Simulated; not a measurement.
# HfRu: elastic constants, part 2 of 3

This session takes HfRu and sets out to find the equilibrium cell, relax to small forces and stress and get the elastic tensor.

DFT PBEsol, scalar-relativistic, plane waves, PAW. Earlier steps stand in the parts before.

### Step 4. Tight relaxation for the response runs, with the smearing for a metal

Response functions are second derivatives at a minimum, so forces and stress are first brought close to zero on the mesh and occupations that the response runs use.

File input.yaml:

```yaml
crystal:
  lattice:
    - [3.2086804476, 0.0, 0.0]
    - [0.0, 3.2086804476, 0.0]
    - [0.0, 0.0, 3.2086804476]
  atoms:
    - { symbol: Hf, position: [0.0, 0.0, 0.0] }
    - { symbol: Ru, position: [0.5, 0.5, 0.5] }
basis:
  ecutwfc: 420
kpoints:
  mp_grid: { grid: [14, 14, 14] }
hamiltonian:
  xc: pbesol
scf:
  occupations: { method: fermi_dirac, width: 0.15 }
output:
  forces: true
  stress: true
  eigenvalues: true
relax:
  adjacent_minimum: "off"
  f_tol: 0.001
  max_steps: 60
  cell: { stress_tol: 0.01 }
```

The run is started by

```
$ dft run input.yaml --threads 1 --pin off --max-ram 2560MiB --backend cpu --events-out ev --progress --plain --runs-dir out
```

Output:

```text
Warning: RAYON_NUM_THREADS=1 ignored (pool sized by the plan → 1); use --threads N
Engine: dft, x86_64-unknown-linux-gnu
Pseudopotentials: kind: paw
Pseudopotential: Hf, paw, valence charge 26, recommended cutoff 420 eV (normal), Hf.paw
Pseudopotential: Ru, paw, valence charge 16, recommended cutoff 420 eV (normal), Ru.paw
Functional definition: PBEsol
  exchange = pbesol_x
  correlation = pbesol_c
Crystal: 2 atoms, lattice volume = 33.035 Å³
Basis set: ecut = 420 eV, 619 PW (Γ), exchange–correlation on 48×48×48 points (8 copies of the dense FFT grid, shifted against one another)
Bands: 26, of which v1, the nominal top of the filled ones, is band 21 counted from 1 (20 counted from 0)
Symmetry: 48 space group operations
Space group: Pm-3m (ITA 221), of the structure as read, at distance tolerance 3.2e-5 Å
k-points: 120 of 2744
Non-local potential: Hf, projectors of the file, l = 0: 3, l = 1: 2, l = 2: 2, l = 3: 3
Non-local potential: Ru, projectors of the file, l = 0: 3, l = 1: 2, l = 2: 2, l = 3: 1
PAW form: soft (Blöchl's): semilocal exchange-correlation on the pseudo side does not see the compensation charge
PAW frozen core: Hf, regenerated for the run's functional, and the local potential with it (the file was generated under x = pbe(κ = 0.804, μ = 0.2195149727645171), c = pbe(β = 0.06672455060314922))
PAW frozen core: Ru, regenerated for the run's functional, and the local potential with it (the file was generated under x = pbe(κ = 0.804, μ = 0.2195149727645171), c = pbe(β = 0.06672455060314922))
PAW one-centre angular grid: Hf, 590 points (default); XC on 64 Gauss nodes
PAW one-centre angular grid: Ru, 590 points (default); XC on 64 Gauss nodes
Initial density: superposition of atomic densities (neutral atoms: chi_scale 0, normalization atom), corrected by the library's trained network
Initial wavefunctions: pseudopotential atomic-orbital guess
Functional: x = pbesol(κ = 0.804, μ = 0.12345679012345678), c = pbesol(β = 0.046)
SCF iter   1: F=—  HF=-21416.086676 eV  |F-HF|=—  |Δ(HF+E_count)|=         —  Δρ=1.63e-2  dr2=1.54e-1  ethr=1.77e-3  ⟨swp⟩=5.0  Hψ=11969  notcnv=0
preconditioner: auto → Kerker (q_TF=auto, 2.840 Å⁻¹)  [metal: Δε(μ)=0.065 eV  Ē_g=14.981 eV  σ=0.150 eV  W_gap=0.11  n_scr=18 (ndim 8)  ℏωp=36.5 eV  f_vac=0.000  D(μ)=0.49/eV (n_scr^D=0)]
SCF iter   2: F=—  HF=-21416.072696 eV  |F-HF|=—  |Δ(HF+E_count)|=   1.40e-2  Δρ=8.04e-3  dr2=4.22e-2  ethr=3.67e-4  ⟨swp⟩=1.0  Hψ=4080  notcnv=0
SCF iter   3: F=—  HF=-21416.067411 eV  |F-HF|=—  |Δ(HF+E_count)|=   5.28e-3  Δρ=1.41e-3  dr2=9.31e-4  ethr=1.00e-4  ⟨swp⟩=1.2  Hψ=3160  notcnv=0
SCF iter   4: F=—  HF=-21416.067197 eV  |F-HF|=—  |Δ(HF+E_count)|=   2.14e-4  Δρ=2.71e-4  dr2=2.31e-5  ethr=2.22e-6  ⟨swp⟩=2.1  Hψ=5298  notcnv=0
SCF iter   5: F=—  HF=-21416.067169 eV  |F-HF|=—  |Δ(HF+E_count)|=   2.81e-5  Δρ=2.24e-4  dr2=6.61e-6  ethr=5.51e-8  ⟨swp⟩=3.0  Hψ=6035  notcnv=0
SCF iter   6: F=—  HF=-21416.067161 eV  |F-HF|=—  |Δ(HF+E_count)|=   7.92e-6  Δρ=8.95e-5  dr2=1.86e-6  ethr=1.57e-8  ⟨swp⟩=2.2  Hψ=5112  notcnv=0
SCF iter   7: F=-21416.067160 eV  HF=-21416.067160 eV  |F-HF|=8.87e-8  |Δ(HF+E_count)|=   6.69e-7  Δρ=2.04e-5  dr2=5.07e-8  ethr=2.38e-10  ⟨swp⟩=3.5  Hψ=14701  notcnv=0
SCF 1 converged in 7 iterations: F = -21416.067160 eV  dr2 = 5.07e-8
relax step   1: F+E_penalty+E_count = -21416.06716041 eV  Δ(F+E_penalty+E_count) = +0.000e0 eV  max|allowed force component| = 1.178e-28 eV/Å  Δτ_max = 0.0000 Å  P = +0.054 GPa  Ω = 33.035 Å³  (7 SCF iters, dr2 threshold 1.00e-7 eV, accepted)
Crystal: 2 atoms, lattice volume = 33.062 Å³
Initial density: handed on by an earlier stage of this run
Initial wavefunctions: those handed on with the density
iter 1 solved again at ethr=9.63e-8 eV; its pass at ethr=3.10e-3 eV (dr2=4.05e-5 eV) is discarded
SCF iter   1: F=—  HF=-21416.067171 eV  |F-HF|=—  |Δ(HF+E_count)|=         —  Δρ=2.59e-4  dr2=4.15e-5  ethr=9.63e-8  ⟨swp⟩=2.0  Hψ=13342  notcnv=0
preconditioner: auto → Kerker (q_TF=auto, 2.839 Å⁻¹)  [metal: Δε(μ)=0.095 eV  Ē_g=14.941 eV  σ=0.150 eV  W_gap=0.15  n_scr=18 (ndim 8)  ℏωp=36.5 eV  f_vac=0.000  D(μ)=0.52/eV (n_scr^D=0)]
SCF iter   2: F=—  HF=-21416.067148 eV  |F-HF|=—  |Δ(HF+E_count)|=   2.36e-5  Δρ=1.37e-4  dr2=1.24e-5  ethr=9.63e-8  ⟨swp⟩=1.0  Hψ=3120  notcnv=0
SCF iter   3: F=—  HF=-21416.067146 eV  |F-HF|=—  |Δ(HF+E_count)|=   1.35e-6  Δρ=2.72e-5  dr2=3.17e-7  ethr=2.94e-8  ⟨swp⟩=1.9  Hψ=3650  notcnv=0
SCF iter   4: F=—  HF=-21416.067145 eV  |F-HF|=—  |Δ(HF+E_count)|=   1.42e-6  Δρ=1.67e-5  dr2=7.14e-8  ethr=7.55e-10  ⟨swp⟩=2.0  Hψ=5467  notcnv=0
SCF iter   5: F=—  HF=-21416.067145 eV  |F-HF|=—  |Δ(HF+E_count)|=   2.92e-8  Δρ=6.31e-6  dr2=2.16e-8  ethr=1.70e-10  ⟨swp⟩=2.0  Hψ=5527  notcnv=0
SCF iter   6: F=-21416.067145 eV  HF=-21416.067145 eV  |F-HF|=1.15e-9  |Δ(HF+E_count)|=   1.95e-9  Δρ=2.02e-6  dr2=1.20e-9  ethr=1.74e-11  ⟨swp⟩=4.1  Hψ=10745  notcnv=0
SCF 2 converged in 6 iterations: F = -21416.067145 eV  dr2 = 1.20e-9
relax step   2: F+E_penalty+E_count = -21416.06714472 eV  Δ(F+E_penalty+E_count) = +1.569e-5 eV  max|allowed force component| = 2.787e-29 eV/Å  Δτ_max = 0.0000 Å  P = -0.116 GPa  Ω = 33.062 Å³  energy of the carried Pulay correction = -1.058e-5 eV  (6 SCF iters, dr2 threshold 7.31e-9 eV, rejected (line search))
Crystal: 2 atoms, lattice volume = 33.044 Å³
iter 1 solved again at ethr=4.63e-8 eV; its pass at ethr=3.10e-3 eV (dr2=1.95e-5 eV) is discarded
SCF iter   1: F=—  HF=-21416.067184 eV  |F-HF|=—  |Δ(HF+E_count)|=         —  Δρ=1.79e-4  dr2=1.99e-5  ethr=4.63e-8  ⟨swp⟩=2.0  Hψ=13334  notcnv=0
preconditioner: auto → Kerker (q_TF=auto, 2.840 Å⁻¹)  [metal: Δε(μ)=0.093 eV  Ē_g=14.944 eV  σ=0.150 eV  W_gap=0.15  n_scr=18 (ndim 8)  ℏωp=36.5 eV  f_vac=0.000  D(μ)=0.52/eV (n_scr^D=0)]
SCF iter   2: F=—  HF=-21416.067164 eV  |F-HF|=—  |Δ(HF+E_count)|=   2.00e-5  Δρ=9.47e-5  dr2=6.01e-6  ethr=4.63e-8  ⟨swp⟩=1.0  Hψ=3120  notcnv=0
SCF iter   3: F=—  HF=-21416.067158 eV  |F-HF|=—  |Δ(HF+E_count)|=   5.89e-6  Δρ=1.68e-5  dr2=1.09e-7  ethr=1.43e-8  ⟨swp⟩=1.8  Hψ=3291  notcnv=0
SCF iter   4: F=—  HF=-21416.067159 eV  |F-HF|=—  |Δ(HF+E_count)|=   9.22e-7  Δρ=8.62e-6  dr2=1.14e-8  ethr=2.60e-10  ⟨swp⟩=2.0  Hψ=5619  notcnv=0
SCF iter   5: F=—  HF=-21416.067159 eV  |F-HF|=—  |Δ(HF+E_count)|=   3.32e-8  Δρ=3.19e-6  dr2=2.74e-9  ethr=2.72e-11  ⟨swp⟩=3.2  Hψ=6243  notcnv=0
SCF iter   6: F=—  HF=-21416.067159 eV  |F-HF|=—  |Δ(HF+E_count)|=  2.18e-10  Δρ=1.12e-6  dr2=3.95e-10  ethr=6.52e-12  ⟨swp⟩=2.0  Hψ=5354  notcnv=0
SCF iter   7: F=—  HF=-21416.067159 eV  |F-HF|=—  |Δ(HF+E_count)|=  1.09e-10  Δρ=1.23e-7  dr2=5.44e-12  ethr=9.42e-13 (applied; sched 1.00e-12)  ⟨swp⟩=2.0  Hψ=5279  notcnv=0
SCF iter   8: F=—  HF=-21416.067159 eV  |F-HF|=—  |Δ(HF+E_count)|=  3.64e-12  Δρ=4.40e-8  dr2=5.82e-13  ethr=1.00e-12  ⟨swp⟩=5.1  Hψ=13136  notcnv=0
SCF iter   9: F=-21416.067159 eV  HF=-21416.067159 eV  |F-HF|=0.00e0  |Δ(HF+E_count)|=  3.64e-12  Δρ=9.67e-9  dr2=2.47e-14  ethr=1.00e-12  ⟨swp⟩=4.8  Hψ=11625  notcnv=0
SCF 3 converged in 9 iterations: F = -21416.067159 eV  dr2 = 2.47e-14
relax step   3: F+E_penalty+E_count = -21416.06715854 eV  Δ(F+E_penalty+E_count) = +1.865e-6 eV  max|allowed force component| = 1.788e-29 eV/Å  Δτ_max = 0.0000 Å  P = +0.000 GPa  Ω = 33.044 Å³  energy of the carried Pulay correction = -3.359e-6 eV  (9 SCF iters, accepted)
Initial wavefunctions: pseudopotential atomic-orbital guess (no wavefunctions were taken with the density)
iter 1 solved again at ethr=3.26e-9 eV; its pass at ethr=3.10e-3 eV (dr2=1.37e-6 eV) is discarded
SCF iter   1: F=—  HF=-21416.067182 eV  |F-HF|=—  |Δ(HF+E_count)|=         —  Δρ=4.66e-6  dr2=1.80e-10  ethr=3.26e-9  ⟨swp⟩=3.9  Hψ=22643  notcnv=0
preconditioner: auto → Kerker (q_TF=auto, 2.840 Å⁻¹)  [metal: Δε(μ)=0.093 eV  Ē_g=14.943 eV  σ=0.150 eV  W_gap=0.15  n_scr=18 (ndim 8)  ℏωp=36.5 eV  f_vac=0.000  D(μ)=0.52/eV (n_scr^D=0)]
SCF iter   2: F=—  HF=-21416.067161 eV  |F-HF|=—  |Δ(HF+E_count)|=   2.15e-5  Δρ=2.37e-6  dr2=5.00e-11  ethr=4.28e-13 (applied; sched 1.00e-12)  ⟨swp⟩=3.4  Hψ=7682  notcnv=0
SCF iter   3: F=—  HF=-21416.067161 eV  |F-HF|=—  |Δ(HF+E_count)|=  1.20e-10  Δρ=6.82e-7  dr2=4.74e-12  ethr=1.19e-13 (applied; sched 1.00e-12)  ⟨swp⟩=1.0  Hψ=3120  notcnv=0
iter 4 did not close the SCF: its close was put off for the readings that it lacked (scf_convergence_deferred on its scf_iter line)
SCF iter   4: F=-21416.067161 eV  HF=-21416.067161 eV  |F-HF|=3.64e-12  |Δ(HF+E_count)|=  1.46e-11  Δρ=1.60e-8  dr2=9.44e-14  ethr=1.13e-14 (applied; sched 1.00e-12)  ⟨swp⟩=2.3  Hψ=4631  notcnv=0
iter 5 did not close the SCF: its close was put off for the readings that it lacked (scf_convergence_deferred on its scf_iter line)
SCF iter   5: F=-21416.067161 eV  HF=-21416.067161 eV  |F-HF|=3.64e-12  |Δ(HF+E_count)|=  3.64e-12  Δρ=9.58e-9  dr2=1.56e-14  ethr=1.90e-15 (applied; sched 1.00e-12)  ⟨swp⟩=2.0  Hψ=4793  notcnv=0
iter 6 did not close the SCF: its close was put off for the readings that it lacked (scf_convergence_deferred on its scf_iter line)
SCF iter   6: F=-21416.067161 eV  HF=-21416.067161 eV  |F-HF|=0.00e0  |Δ(HF+E_count)|=    0.00e0  Δρ=4.05e-9  dr2=4.25e-15  ethr=1.90e-15 (applied; sched 1.00e-12)  ⟨swp⟩=1.0  Hψ=3120  notcnv=0
iter 7 did not close the SCF: its close was put off for the readings that it lacked (scf_convergence_deferred on its scf_iter line)
SCF iter   7: F=-21416.067161 eV  HF=-21416.067161 eV  |F-HF|=0.00e0  |Δ(HF+E_count)|=  3.64e-12  Δρ=1.63e-9  dr2=7.40e-16  ethr=1.90e-15 (applied; sched 1.00e-12)  ⟨swp⟩=1.0  Hψ=3120  notcnv=0
SCF iter   8: F=-21416.067161 eV  HF=-21416.067161 eV  |F-HF|=0.00e0  |Δ(HF+E_count)|=  7.28e-12  Δρ=6.27e-10  dr2=1.11e-16  ethr=1.00e-12  ⟨swp⟩=2.4  Hψ=9002  notcnv=0
SCF 4 converged in 8 iterations: F = -21416.067161 eV  dr2 = 1.11e-16
relax step   4: F+E_penalty+E_count = -21416.06716092 eV  Δ(F+E_penalty+E_count) = -2.377e-6 eV  max|allowed force component| = 2.735e-29 eV/Å  Δτ_max = 0.0000 Å  P = +0.000 GPa  Ω = 33.044 Å³  stress off target by 1.38e-4 GPa  SCF on the basis re-selected at this cell (its energy is not comparable with the rows above)  (8 SCF iters)
basis re-selected at this cell: Δ(F+E_penalty+E_count) = -2.377e-6 eV, ΔP = -0.000 GPa vs the last step (what re-selecting the basis moved, of the pressure what is left beyond the Pulay correction that the steps carried, after the strain that the cell walked since its last selection, with what the two solves' SCF thresholds leave and, on support functions, any second-order correction that the steps lacked; it is no measure of the basis error at this ecutwfc). This SCF's stress stands 1.38e-4 GPa from its target on what of the cell is left free (relax.cell.stress_tol is 1.00e-2 GPa) and its largest allowed force component is 2.73e-29 eV/Å (relax.f_tol is 1.00e-3 eV/Å): within both
SCF converged after 8 iterations
Free energy (F): -21416.067161 eV
Harris-Foulkes:  -21416.067161 eV  (|F-HF|=0.00e0)
Internal energy: -21416.025023 eV  (E = F + TS)
E sigma→0 (E₀):  -21416.046092 eV
Entropy (-TS):   -0.042138 eV (-21.069 meV/atom)
Fermi energy:    23.164837 eV
--- Per-component energies (eV) ---
  E_band       = 65.470494
  E_kinetic    = 942.728237
  E_local      = -6009.785690  (includes V_loc(G=0)·N_el)
  E_nonlocal   = -892.099478
  E_hartree    = 2669.265514
  E_xc         = -488.969132
  E_vxc        = -506.890894  (∫ρ·V_xc dr)
  E_paw        = -10208.605642  (= ΣΔE_a)
  E_vpaw       = 1192.987483  (= ΣTr[D̂ρ^β])
  E_aug_tail   = -0.000190  (compensation charges beyond the density's cutoff)
  E_ewald      = -7430.063029
  E_core_change = 1.504388  (= ΣΔE_core)
  E_smearing   = -0.042138  (= −TS)
  E_closure    = 0.000000  (closes the sum)
  Σ components = -21416.067161   (vs F -21416.067161, Δ=0.00e0)
--- Forces (eV/Å), atoms counted from 1 ---
  atom   1  Hf     0.00000000    -0.00000000    -0.00000000
  atom   2  Ru    -0.00000000    -0.00000000    -0.00000000
  max |Σ_I F_I| component: 4.63e-29 eV/Å
--- Stress (GPa, compression-positive) ---
        0.000138      -0.000000      -0.000000
       -0.000000       0.000138       0.000000
       -0.000000       0.000000       0.000138
  P = ⅓ Tr σ = 0.0001 GPa (0.001 kbar)
--- Band table (eV; the first three rows and the last of 120) ---
  k-point 0: bands = ["-49.3643", "-38.6385", "-19.3774", "-19.3774", "-19.3774", "-7.1734", "-7.1734", "-7.1734", "11.4311", "11.4311", "11.4311", "11.4445", "11.4445", "11.4445", "11.4565", "15.2043", "18.0948", "18.0948", "21.5189", "21.5189", "21.5189", "25.3192", "25.3192", "29.0053", "29.0053", "29.0053"]
  k-point 1: bands = ["-49.3640", "-38.6377", "-19.3817", "-19.3767", "-19.3767", "-7.1958", "-7.1730", "-7.1730", "11.4296", "11.4317", "11.4317", "11.4421", "11.4448", "11.4448", "11.4556", "15.3196", "18.1498", "18.1811", "21.5063", "21.5063", "21.5509", "25.1862", "25.3637", "28.4914", "28.4914", "28.9290"]
  k-point 2: bands = ["-49.3630", "-38.6357", "-19.3936", "-19.3748", "-19.3748", "-7.2579", "-7.1718", "-7.1718", "11.4256", "11.4330", "11.4330", "11.4355", "11.4462", "11.4462", "11.4530", "15.6563", "18.3125", "18.4244", "21.4742", "21.4742", "21.6433", "24.8123", "25.4737", "27.5468", "27.5468", "28.7150"]
  k-point 119: bands = ["-49.3456", "-38.5868", "-19.4502", "-19.4502", "-19.4502", "-7.5207", "-7.5207", "-7.5207", "11.4259", "11.4259", "11.4259", "11.4285", "11.4607", "11.4607", "11.4607", "20.1800", "20.1800", "20.1800", "21.3082", "21.3082", "21.3082", "23.2945", "23.2945", "29.6175", "29.6175", "30.2550"]
--- Relaxed structure (3 steps of the walk, 2 accepted, 1 SCFs on fresh bases) ---
  F+E_penalty+E_count = -21416.06716092 eV   max|allowed force component| = 2.735e-29 eV/Å   (the final SCF, on the basis selected at the relaxed cell)
  cell:  # Å, volume = 33.0438 Å³
    - [3.2089541013068925, 6.419766481290786e-35, 0.0]
    - [6.419766481290786e-35, 3.2089541013068925, 1.6049416203226965e-35]
    - [0.0, 1.6049416203226965e-35, 3.2089541013068925]
  atoms:
    - { symbol: Hf, position: [-1.2282781022527237e-46, 2.2745890782457847e-47, -9.09835631298314e-48] }
    - { symbol: Ru, position: [0.5000000000000001, 0.5000000000000001, 0.5000000000000001] }
```

Run time: 32 s. Hardware: 1 thread of AMD EPYC 7R43 (Zen 3), shared host; peak memory 0.46 GiB.

Relaxation path:

```
step  energy from step 1 (eV/cell)  largest force component (eV/Å)  pressure (GPa)  volume (Å³)
   1                        0.0000                          0.0000            0.05        33.04
   2                        0.0000                          0.0000           -0.12        33.06
   3                        0.0000                          0.0000            0.00        33.04
   4                        0.0000                          0.0000            0.00        33.04
```

Step 1 is the start. Step 4 repeats the geometry before it on a plane-wave basis chosen anew for that cell, so its energy need not be comparable with the rows above. Step 2 was tried and not accepted.

|  | before | after | change |
| --- | --- | --- | --- |
| a (Å) | 3.209 | 3.209 | 0.0 % |
| b (Å) | 3.209 | 3.209 | 0.0 % |
| c (Å) | 3.209 | 3.209 | 0.0 % |
| volume (Å³/atom) | 16.52 | 16.52 | 0.0 % |
| shortest distance (Å) | 2.779 | 2.779 | 0.0 % |
| space group (0.01 Å) | Pm-3m | Pm-3m | same |

Forces and stress were held to the start's 48 operations: a distortion of lower symmetry was not tested.

(Part 2 of 3 ends here.)
